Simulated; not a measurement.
# WSe2: N on a Se site

Aim: put N on a Se site into a supercell of WSe2, relax it, and see where its spin, its levels and any extra charge sit.

Method: DFT PBE, scalar-relativistic, plane waves, PAW.

## (1) The structure to begin with

Symmetry: P6_3/mmc, No. 194, hexagonal system. Conventional cell: a = 3.290 Å, b = 3.290 Å, c = 12.970 Å, α = 90.00°, β = 90.00°, γ = 120.00°. Around W (site symmetry -6m2) lie 6 Se at 2.53 Å. Se (site symmetry 3m) is surrounded by 3 W at 2.53 Å.

Coordinates:

```cif
data_structure
_symmetry_space_group_name_H-M 'P 1'
_symmetry_Int_Tables_number 1
_cell_length_a 9.8700
_cell_length_b 9.8700
_cell_length_c 12.9700
_cell_angle_alpha 90.000
_cell_angle_beta 90.000
_cell_angle_gamma 120.000
_cell_volume 1094.22
loop_
_atom_site_label
_atom_site_type_symbol
_atom_site_fract_x
_atom_site_fract_y
_atom_site_fract_z
_atom_site_occupancy
W1 W 0.11111 0.22222 0.25000 1
W2 W 0.11111 0.55556 0.25000 1
W3 W 0.11111 0.88889 0.25000 1
W4 W 0.44444 0.22222 0.25000 1
W5 W 0.44444 0.55556 0.25000 1
W6 W 0.44444 0.88889 0.25000 1
W7 W 0.77778 0.22222 0.25000 1
W8 W 0.77778 0.55556 0.25000 1
W9 W 0.77778 0.88889 0.25000 1
W10 W 0.22222 0.11111 0.75000 1
W11 W 0.22222 0.44444 0.75000 1
W12 W 0.22222 0.77778 0.75000 1
W13 W 0.55556 0.11111 0.75000 1
W14 W 0.55556 0.44444 0.75000 1
W15 W 0.55556 0.77778 0.75000 1
W16 W 0.88889 0.11111 0.75000 1
W17 W 0.88889 0.44444 0.75000 1
W18 W 0.88889 0.77778 0.75000 1
Se1 Se 0.11111 0.22222 0.62100 1
Se2 Se 0.11111 0.55556 0.62100 1
Se3 Se 0.11111 0.88889 0.62100 1
Se4 Se 0.44444 0.22222 0.62100 1
Se5 Se 0.44444 0.55556 0.62100 1
Se6 Se 0.44444 0.88889 0.62100 1
Se7 Se 0.77778 0.22222 0.62100 1
Se8 Se 0.77778 0.55556 0.62100 1
Se9 Se 0.77778 0.88889 0.62100 1
Se10 Se 0.22222 0.11111 0.12100 1
Se11 Se 0.22222 0.44444 0.12100 1
Se12 Se 0.22222 0.77778 0.12100 1
Se13 Se 0.55556 0.11111 0.12100 1
Se14 Se 0.55556 0.44444 0.12100 1
Se15 Se 0.55556 0.77778 0.12100 1
Se16 Se 0.88889 0.11111 0.12100 1
Se17 Se 0.88889 0.44444 0.12100 1
Se18 Se 0.88889 0.77778 0.12100 1
Se19 Se 0.11111 0.22222 0.87900 1
Se20 Se 0.11111 0.55556 0.87900 1
Se21 Se 0.11111 0.88889 0.87900 1
Se22 Se 0.44444 0.22222 0.87900 1
Se23 Se 0.44444 0.55556 0.87900 1
Se24 Se 0.44444 0.88889 0.87900 1
Se25 Se 0.77778 0.22222 0.87900 1
Se26 Se 0.77778 0.55556 0.87900 1
Se27 Se 0.77778 0.88889 0.87900 1
Se28 Se 0.22222 0.11111 0.37900 1
Se29 Se 0.22222 0.44444 0.37900 1
Se30 Se 0.22222 0.77778 0.37900 1
Se31 Se 0.55556 0.11111 0.37900 1
Se32 Se 0.55556 0.44444 0.37900 1
Se33 Se 0.55556 0.77778 0.37900 1
Se34 Se 0.88889 0.11111 0.37900 1
Se35 Se 0.88889 0.44444 0.37900 1
Se36 Se 0.88889 0.77778 0.37900 1
```

The runs take a perfect supercell of 54 atoms; the defect goes to fractional position (0.111, 0.222, 0.621).

## (2) The perfect supercell

The input, input.yaml:

```yaml
crystal:
  lattice:
    - [9.87, 0.0, 0.0]
    - [-4.935, 8.547671, 0.0]
    - [0.0, 0.0, 12.97]
  atoms:
    - { symbol: W, position: [0.111111, 0.222222, 0.25] }
    - { symbol: W, position: [0.111111, 0.555556, 0.25] }
    - { symbol: W, position: [0.111111, 0.888889, 0.25] }
    - { symbol: W, position: [0.444444, 0.222222, 0.25] }
    - { symbol: W, position: [0.444444, 0.555556, 0.25] }
    - { symbol: W, position: [0.444444, 0.888889, 0.25] }
    - { symbol: W, position: [0.777778, 0.222222, 0.25] }
    - { symbol: W, position: [0.777778, 0.555556, 0.25] }
    - { symbol: W, position: [0.777778, 0.888889, 0.25] }
    - { symbol: W, position: [0.222222, 0.111111, 0.75] }
    - { symbol: W, position: [0.222222, 0.444444, 0.75] }
    - { symbol: W, position: [0.222222, 0.777778, 0.75] }
    - { symbol: W, position: [0.555556, 0.111111, 0.75] }
    - { symbol: W, position: [0.555556, 0.444444, 0.75] }
    - { symbol: W, position: [0.555556, 0.777778, 0.75] }
    - { symbol: W, position: [0.888889, 0.111111, 0.75] }
    - { symbol: W, position: [0.888889, 0.444444, 0.75] }
    - { symbol: W, position: [0.888889, 0.777778, 0.75] }
    - { symbol: Se, position: [0.111111, 0.222222, 0.621] }
    - { symbol: Se, position: [0.111111, 0.555556, 0.621] }
    - { symbol: Se, position: [0.111111, 0.888889, 0.621] }
    - { symbol: Se, position: [0.444444, 0.222222, 0.621] }
    - { symbol: Se, position: [0.444444, 0.555556, 0.621] }
    - { symbol: Se, position: [0.444444, 0.888889, 0.621] }
    - { symbol: Se, position: [0.777778, 0.222222, 0.621] }
    - { symbol: Se, position: [0.777778, 0.555556, 0.621] }
    - { symbol: Se, position: [0.777778, 0.888889, 0.621] }
    - { symbol: Se, position: [0.222222, 0.111111, 0.121] }
    - { symbol: Se, position: [0.222222, 0.444444, 0.121] }
    - { symbol: Se, position: [0.222222, 0.777778, 0.121] }
    - { symbol: Se, position: [0.555556, 0.111111, 0.121] }
    - { symbol: Se, position: [0.555556, 0.444444, 0.121] }
    - { symbol: Se, position: [0.555556, 0.777778, 0.121] }
    - { symbol: Se, position: [0.888889, 0.111111, 0.121] }
    - { symbol: Se, position: [0.888889, 0.444444, 0.121] }
    - { symbol: Se, position: [0.888889, 0.777778, 0.121] }
    - { symbol: Se, position: [0.111111, 0.222222, 0.879] }
    - { symbol: Se, position: [0.111111, 0.555556, 0.879] }
    - { symbol: Se, position: [0.111111, 0.888889, 0.879] }
    - { symbol: Se, position: [0.444444, 0.222222, 0.879] }
    - { symbol: Se, position: [0.444444, 0.555556, 0.879] }
    - { symbol: Se, position: [0.444444, 0.888889, 0.879] }
    - { symbol: Se, position: [0.777778, 0.222222, 0.879] }
    - { symbol: Se, position: [0.777778, 0.555556, 0.879] }
    - { symbol: Se, position: [0.777778, 0.888889, 0.879] }
    - { symbol: Se, position: [0.222222, 0.111111, 0.379] }
    - { symbol: Se, position: [0.222222, 0.444444, 0.379] }
    - { symbol: Se, position: [0.222222, 0.777778, 0.379] }
    - { symbol: Se, position: [0.555556, 0.111111, 0.379] }
    - { symbol: Se, position: [0.555556, 0.444444, 0.379] }
    - { symbol: Se, position: [0.555556, 0.777778, 0.379] }
    - { symbol: Se, position: [0.888889, 0.111111, 0.379] }
    - { symbol: Se, position: [0.888889, 0.444444, 0.379] }
    - { symbol: Se, position: [0.888889, 0.777778, 0.379] }
basis:
  ecutwfc: 420
  fft_grid_basis: typed
kpoints:
  mp_grid: { grid: [3, 3, 1] }
hamiltonian:
  xc: pbe
  pseudopotentials: { kind: paw }
scf:
  occupations: { method: gaussian, width: 0.05 }
output:
  forces: true
  stress: false
  eigenvalues: true
  bader: false
  write_density: true
  volumetric_format: npy
```

On the command line:

```console
> dft run input.yaml --threads 8 --pin off --max-ram 16384MiB --backend cpu --events-out ev --progress --plain --runs-dir out
```

The log of the run, cut to the lines that bear on the results:

```text
Warning: the atoms were moved onto the symmetric positions of the space group found under crystal.symmetry.tolerance 1.0e-5 (fractional; no operation is sought that the atoms, as they stand in a round, miss by more than twice it, and no atom is moved by as much as it), and the run uses [...]
Warning: RAYON_NUM_THREADS=8 ignored (pool sized by the plan → 8); use --threads N
[...]
Pseudopotentials: kind: paw
Pseudopotential: W, paw, valence charge 14, recommended cutoff 420 eV (normal), W.paw
Pseudopotential: Se, paw, valence charge 16, recommended cutoff 420 eV (normal), Se.paw
Functional definition: PBE
[...]
Crystal: 54 atoms, lattice volume = 1094.221 Å³
Basis set: ecut = 420 eV, 21415 PW (Γ), exchange–correlation on 144×144×180 points (8 copies of the dense FFT grid, shifted against one another)
Bands: 497, of which v1, the nominal top of the filled ones, is band 414 counted from 1 (413 counted from 0)
Symmetry: 216 space group operations
Space group: P63/mmc (ITA 194), of the structure as read, at distance tolerance 1.0e-4 Å
k-points: 3 of 9
[...]
SCF iter   1: F=—  HF=-383842.368751 eV  |F-HF|=—  |Δ(HF+E_count)|=         —  Δρ=4.36e-3  dr2=5.19e-2  ethr=1.77e-3  ⟨swp⟩=6.0  Hψ=5995  notcnv=0  defer=18
[...]
SCF iter   8: F=-383842.481253 eV  HF=-383842.481253 eV  |F-HF|=1.54e-8  |Δ(HF+E_count)|=   1.82e-7  Δρ=8.44e-7  dr2=7.41e-9  ethr=1.21e-11  ⟨swp⟩=7.0  Hψ=5570  notcnv=0
[...]
SCF converged after 8 iterations
Free energy (F): -383842.481253 eV
[...]
E sigma→0 (E₀):  -383842.481253 eV
Fermi energy:    13.492033 eV
[...]
--- Forces (eV/Å), atoms counted from 1 ---
  atom   1  W     -0.00000000     0.00000000     0.00000000
  atom   2  W     -0.00000000     0.00000000     0.00000000
  atom   3  W     -0.00000000     0.00000000     0.00000000
  atom   4  W     -0.00000000     0.00000000     0.00000000
  atom   5  W     -0.00000000     0.00000000     0.00000000
  atom   6  W     -0.00000000     0.00000000     0.00000000
  atom   7  W      0.00000000     0.00000000     0.00000000
  atom   8  W     -0.00000000     0.00000000     0.00000000
[...]
--- Band table (eV) ---
[...]
```

It took 23 s on 8 threads of Arm Neoverse V1, shared host; peak memory 6.6 GiB.

## (3) Relaxing the defect cell

Atoms within 3.2 Å of the site are nudged at random by about 0.03 Å and given small starting moments, so that symmetry and spin can break.

Changes to input.yaml since step 2:

```diff
@@ -15,4 +15,4 @@
     - { symbol: W, position: [0.777778, 0.888889, 0.25] }
-    - { symbol: W, position: [0.222222, 0.111111, 0.75] }
-    - { symbol: W, position: [0.222222, 0.444444, 0.75] }
+    - { symbol: W, position: [0.2200442549, 0.1108205785, 0.7476022726], spin: 0.5 }
+    - { symbol: W, position: [0.2183293776, 0.4401355434, 0.7515864351], spin: 0.5 }
     - { symbol: W, position: [0.222222, 0.777778, 0.75] }
@@ -21,6 +21,6 @@
     - { symbol: W, position: [0.555556, 0.777778, 0.75] }
-    - { symbol: W, position: [0.888889, 0.111111, 0.75] }
+    - { symbol: W, position: [0.8794919968, 0.1084466885, 0.7508664942], spin: 0.5 }
     - { symbol: W, position: [0.888889, 0.444444, 0.75] }
     - { symbol: W, position: [0.888889, 0.777778, 0.75] }
-    - { symbol: Se, position: [0.111111, 0.222222, 0.621] }
+    - { symbol: "N", position: [0.1129450031, 0.2217837358, 0.6198302114], spin: 0.5 }
     - { symbol: Se, position: [0.111111, 0.555556, 0.621] }
@@ -60,2 +60,4 @@
     - { symbol: Se, position: [0.888889, 0.777778, 0.379] }
+magnetization:
+  spin_polarized: true
 basis:
@@ -73,5 +75,10 @@
   stress: false
-  eigenvalues: true
+  eigenvalues: false
   bader: false
-  write_density: true
+  write_density: false
   volumetric_format: npy
+  populations: true
+relax:
+  adjacent_minimum: "off"
+  max_steps: 25
+  f_tol: 0.05
```

On the command line:

```console
> dft run input.yaml --threads 8 --pin off --max-ram 16384MiB --backend cpu --events-out ev --progress --plain --runs-dir out
```

The log of the run:

```text
settings of this run that can trade accuracy for cost: output.eigenvalues: false. Do not mix this run's numbers with those of runs without the same settings; the input reference describes each key
Warning: RAYON_NUM_THREADS=8 ignored (pool sized by the plan → 8); use --threads N
Engine: dft, aarch64-unknown-linux-gnu
Pseudopotentials: kind: paw
Pseudopotential: W, paw, valence charge 14, recommended cutoff 420 eV (normal), W.paw
Pseudopotential: N, paw, valence charge 5, recommended cutoff 420 eV (normal), N.paw
Pseudopotential: Se, paw, valence charge 16, recommended cutoff 420 eV (normal), Se.paw
Functional definition: PBE
  parameter kappa = 0.804
  parameter beta = 0.06672455060314922
  exchange = pbe_x(kappa = kappa, mu = beta*pi^2/3)
  correlation = pbe_c(beta = beta)
Crystal: 54 atoms, lattice volume = 1094.221 Å³
Basis set: ecut = 420 eV, 21415 PW (Γ), exchange–correlation on 144×144×180 points (8 copies of the dense FFT grid, shifted against one another)
Bands: 492, of which v1, the nominal top of the filled ones, is band 409 counted from 1 (408 counted from 0)
Symmetry: 1 space group operations
Space group: P1 (ITA 1), of the structure as read, at distance tolerance 1.0e-4 Å
Magnetic group: BNS 1.1 (UNI 1), of the structure as read, at distance tolerance 1.0e-4 Å
k-points: 5 of 9 (time reversal used)
Non-local potential: W, projectors of the file, l = 0: 3, l = 1: 2, l = 2: 2, l = 3: 1
Non-local potential: N, projectors of the file, l = 0: 2, l = 1: 2, l = 2: 1
Non-local potential: Se, projectors of the file, l = 0: 2, l = 1: 2, l = 2: 3, l = 3: 1
PAW form: soft (Blöchl's): semilocal exchange-correlation on the pseudo side does not see the compensation charge
PAW one-centre angular grid: W, 590 points (default); XC on 64 Gauss nodes
PAW one-centre angular grid: N, 110 points (default); XC on 64 Gauss nodes
PAW one-centre angular grid: Se, 590 points (default); XC on 64 Gauss nodes
Starting moments: Σ|m| = 2 μB on 4 of 54 sites
Initial wavefunctions: pseudopotential atomic-orbital guess
Functional: x = pbe(κ = 0.804, μ = 0.2195149727645171), c = pbe(β = 0.06672455060314922)
iter 1 solved again at ethr=2.50e-3 eV; its pass at ethr=3.10e-3 eV (dr2=2.04e1 eV) is discarded
SCF iter   1: F=—  HF=-378757.547773 eV  |F-HF|=—  |Δ(HF+E_count)|=         —  Δρ=1.81e-2 (↑1.81e-2 ↓1.68e-2)  dr2=2.05e1  dr2_m=7.25e-2  M=0.775 μB ∫|m|=1.309 μB  β_m=0.30  ethr=2.50e-3  ⟨swp⟩=1.4  Hψ=22827  notcnv=0
Mixer restart at iter 1: flushing history
preconditioner: auto → Kerker (q_TF=auto, 2.599 Å⁻¹)  [metal: Δε(μ)=0.042 eV  Ē_g=8.824 eV  σ=0.050 eV  W_gap=0.43  n_scr=316 (ndim 8)  ℏωp=20.2 eV  f_vac=0.025  D(μ)=8.53/eV (n_scr^D=22)]
spin=Collinear: Kerker preconditioning applied to the charge; magnetization (m = ρ↑ − ρ↓) channel mixes plain (no charge-response kernel on spin).
SCF iter   2: F=—  HF=-378755.859362 eV  |F-HF|=—  |Δ(HF+E_count)|=    1.69e0  Δρ=1.37e-2 (↑1.37e-2 ↓1.29e-2)  dr2=1.43e1  dr2_m=4.87e-2  M=0.742 μB ∫|m|=1.184 μB  β_m=0.65  ethr=2.50e-3  ⟨swp⟩=2.0  Hψ=5633  notcnv=0
preconditioner: auto → Resta (q_TF=auto, 2.599 Å⁻¹)  ε∞=6.3  [insulator: Δε(μ)=0.057 eV  Ē_g=8.770 eV  σ=0.050 eV  W_gap=0.55  n_scr=316 (ndim 8)  ℏωp=20.2 eV  f_vac=0.025  D(μ)=7.77/eV (n_scr^D=22)  ε∞_Penn≈6.3]
spin=Collinear: Resta preconditioning applied to the charge; magnetization (m = ρ↑ − ρ↓) channel mixes plain (no charge-response kernel on spin).
SCF iter   3: F=—  HF=-378753.291547 eV  |F-HF|=—  |Δ(HF+E_count)|=    2.57e0  Δρ=4.76e-3 (↑4.34e-3 ↓4.76e-3)  dr2=1.68e0  dr2_m=1.09e-2  M=0.270 μB ∫|m|=0.613 μB  β_m=0.62  ethr=1.75e-3  ⟨swp⟩=2.5  Hψ=6984  notcnv=0  defer=384
SCF iter   4: F=—  HF=-378753.070670 eV  |F-HF|=—  |Δ(HF+E_count)|=   2.21e-1  Δρ=1.72e-3 (↑1.59e-3 ↓1.72e-3)  dr2=3.35e-1  dr2_m=3.49e-3  M=0.220 μB ∫|m|=0.440 μB  β_m=0.70  ethr=2.05e-4  ⟨swp⟩=2.1  Hψ=6347  notcnv=0  defer=768
[... 127 lines left out ...]
    - { symbol: Se, position: [0.7830026176197779, 0.8948117007356525, 0.6186537349028056] }
    - { symbol: Se, position: [0.22236564269963546, 0.11058319463128058, 0.12056712693460069] }
    - { symbol: Se, position: [0.22236563618446206, 0.4450819220316083, 0.12056763448142908] }
    - { symbol: Se, position: [0.22185172390685057, 0.7775754298329509, 0.12053979232939444] }
    - { symbol: Se, position: [0.5553702198105719, 0.11109511302621851, 0.12054046197793694] }
    - { symbol: Se, position: [0.5553743515712128, 0.44433678297508794, 0.12045755919510819] }
    - { symbol: Se, position: [0.5553702523510357, 0.7775738287956704, 0.1205403864773614] }
    - { symbol: Se, position: [0.8878630119623028, 0.11058116782780358, 0.12056752029506773] }
    - { symbol: Se, position: [0.8886106358074608, 0.4443363362910796, 0.12045666608957682] }
    - { symbol: Se, position: [0.8886112624477824, 0.7775748367222962, 0.12045679149492877] }
    - { symbol: Se, position: [0.11085445389955488, 0.22208356638847415, 0.8928325218127294] }
    - { symbol: Se, position: [0.11171206673239834, 0.5551081851165824, 0.8754492578858462] }
    - { symbol: Se, position: [0.11171765999253119, 0.889901674672145, 0.8754498303178074] }
    - { symbol: Se, position: [0.4430281402488241, 0.22122135576523336, 0.875450228338873] }
    - { symbol: Se, position: [0.4430236555453976, 0.5551060126779935, 0.8754473007751414] }
    - { symbol: Se, position: [0.44417793757078855, 0.8887378810068159, 0.8748586678604705] }
    - { symbol: Se, position: [0.7778040097326325, 0.22121570272756658, 0.875450589983254] }
    - { symbol: Se, position: [0.7775226113048881, 0.5554113173939199, 0.8770643831785683] }
    - { symbol: Se, position: [0.7778032567207755, 0.8898911074233958, 0.8754464289381206] }
    - { symbol: Se, position: [0.22156009483062994, 0.1113880712044523, 0.3796341521734581] }
    - { symbol: Se, position: [0.22155928548126988, 0.44347082769520024, 0.3796339009759707] }
    - { symbol: Se, position: [0.22183734805461913, 0.7775686586690841, 0.3797406581905677] }
    - { symbol: Se, position: [0.5553797751470396, 0.11111060884112413, 0.37973963471545497] }
    - { symbol: Se, position: [0.555123173865479, 0.4442106894408406, 0.3797516488334218] }
    - { symbol: Se, position: [0.5553800768395946, 0.7775686974657434, 0.3797399585960218] }
    - { symbol: Se, position: [0.8894742925037186, 0.1113869157248397, 0.3796334229565122] }
    - { symbol: Se, position: [0.888734327261557, 0.4442094047298721, 0.37975216262625516] }
    - { symbol: Se, position: [0.8887355034001849, 0.7778251978381471, 0.37975196469204636] }
--- Löwdin populations: 54 sites ---
  site symbol       q [e]    m [muB]
     0      W     13.6111    -0.0036
     1      W     13.6124    -0.0018
     2      W     13.6124    -0.0018
     3      W     13.6124    -0.0018
     4      W     13.6124    -0.0018
     5      W     13.6113    -0.0040
     6      W     13.6124    -0.0018
     7      W     13.6139    -0.0021
     8      W     13.6124    -0.0018
     9      W     13.4397    -0.0106
    10      W     13.4397    -0.0106
    11      W     13.6089    -0.0354
    12      W     13.6089    -0.0354
    13      W     13.6069    -0.0055
    14      W     13.6089    -0.0354
    15      W     13.4397    -0.0106
    16      W     13.6069    -0.0055
    17      W     13.6069    -0.0055
    18      N      5.5945    -0.0577
    19     Se     16.1074    -0.0063
    20     Se     16.1074    -0.0063
    21     Se     16.1074    -0.0063
    22     Se     16.1074    -0.0063
    23     Se     16.0819     0.0006
    24     Se     16.1074    -0.0063
    25     Se     16.0884    -0.0017
    26     Se     16.1074    -0.0063
    27     Se     16.0872     0.0000
    28     Se     16.0872     0.0000
    29     Se     16.0903    -0.0002
    30     Se     16.0903    -0.0002
    31     Se     16.0894    -0.0001
    32     Se     16.0903    -0.0002
    33     Se     16.0872     0.0000
    34     Se     16.0894    -0.0001
    35     Se     16.0894    -0.0001
    36     Se     16.1256    -0.0051
    37     Se     16.1035    -0.0011
    38     Se     16.1035    -0.0011
    39     Se     16.1035    -0.0011
    40     Se     16.1035    -0.0011
    41     Se     16.0755     0.0008
    42     Se     16.1035    -0.0011
    43     Se     16.0958     0.0005
    44     Se     16.1035    -0.0011
    45     Se     16.0814    -0.0008
    46     Se     16.0814    -0.0008
    47     Se     16.0874    -0.0008
    48     Se     16.0874    -0.0008
    49     Se     16.0845    -0.0010
    50     Se     16.0874    -0.0008
    51     Se     16.0814    -0.0008
    52     Se     16.0845    -0.0010
    53     Se     16.0845    -0.0010
  spilling = 0.004449 (of n_electrons = 817.000000)
settings of this run that can trade accuracy for cost: output.eigenvalues: false. Do not mix this run's numbers with those of runs without the same settings; the input reference describes each key
```

It took 34 min on 8 threads of Arm Neoverse V1, shared host; peak memory 10 GiB.

| step | energy from step 1 (eV) | largest force component (eV/Å) |
| --- | --- | --- |
| 1 | 0.000 | 5.031 |
| 2 | -1.607 | 4.559 |
| 3 | -2.706 | 3.167 |
| 4 | -3.225 | 0.696 |
| 5 | -3.303 | 0.287 |
| 6 | -3.359 | 0.098 |
| 7 | -3.359 | 0.005 |

(Continued in part 2 of 2.)
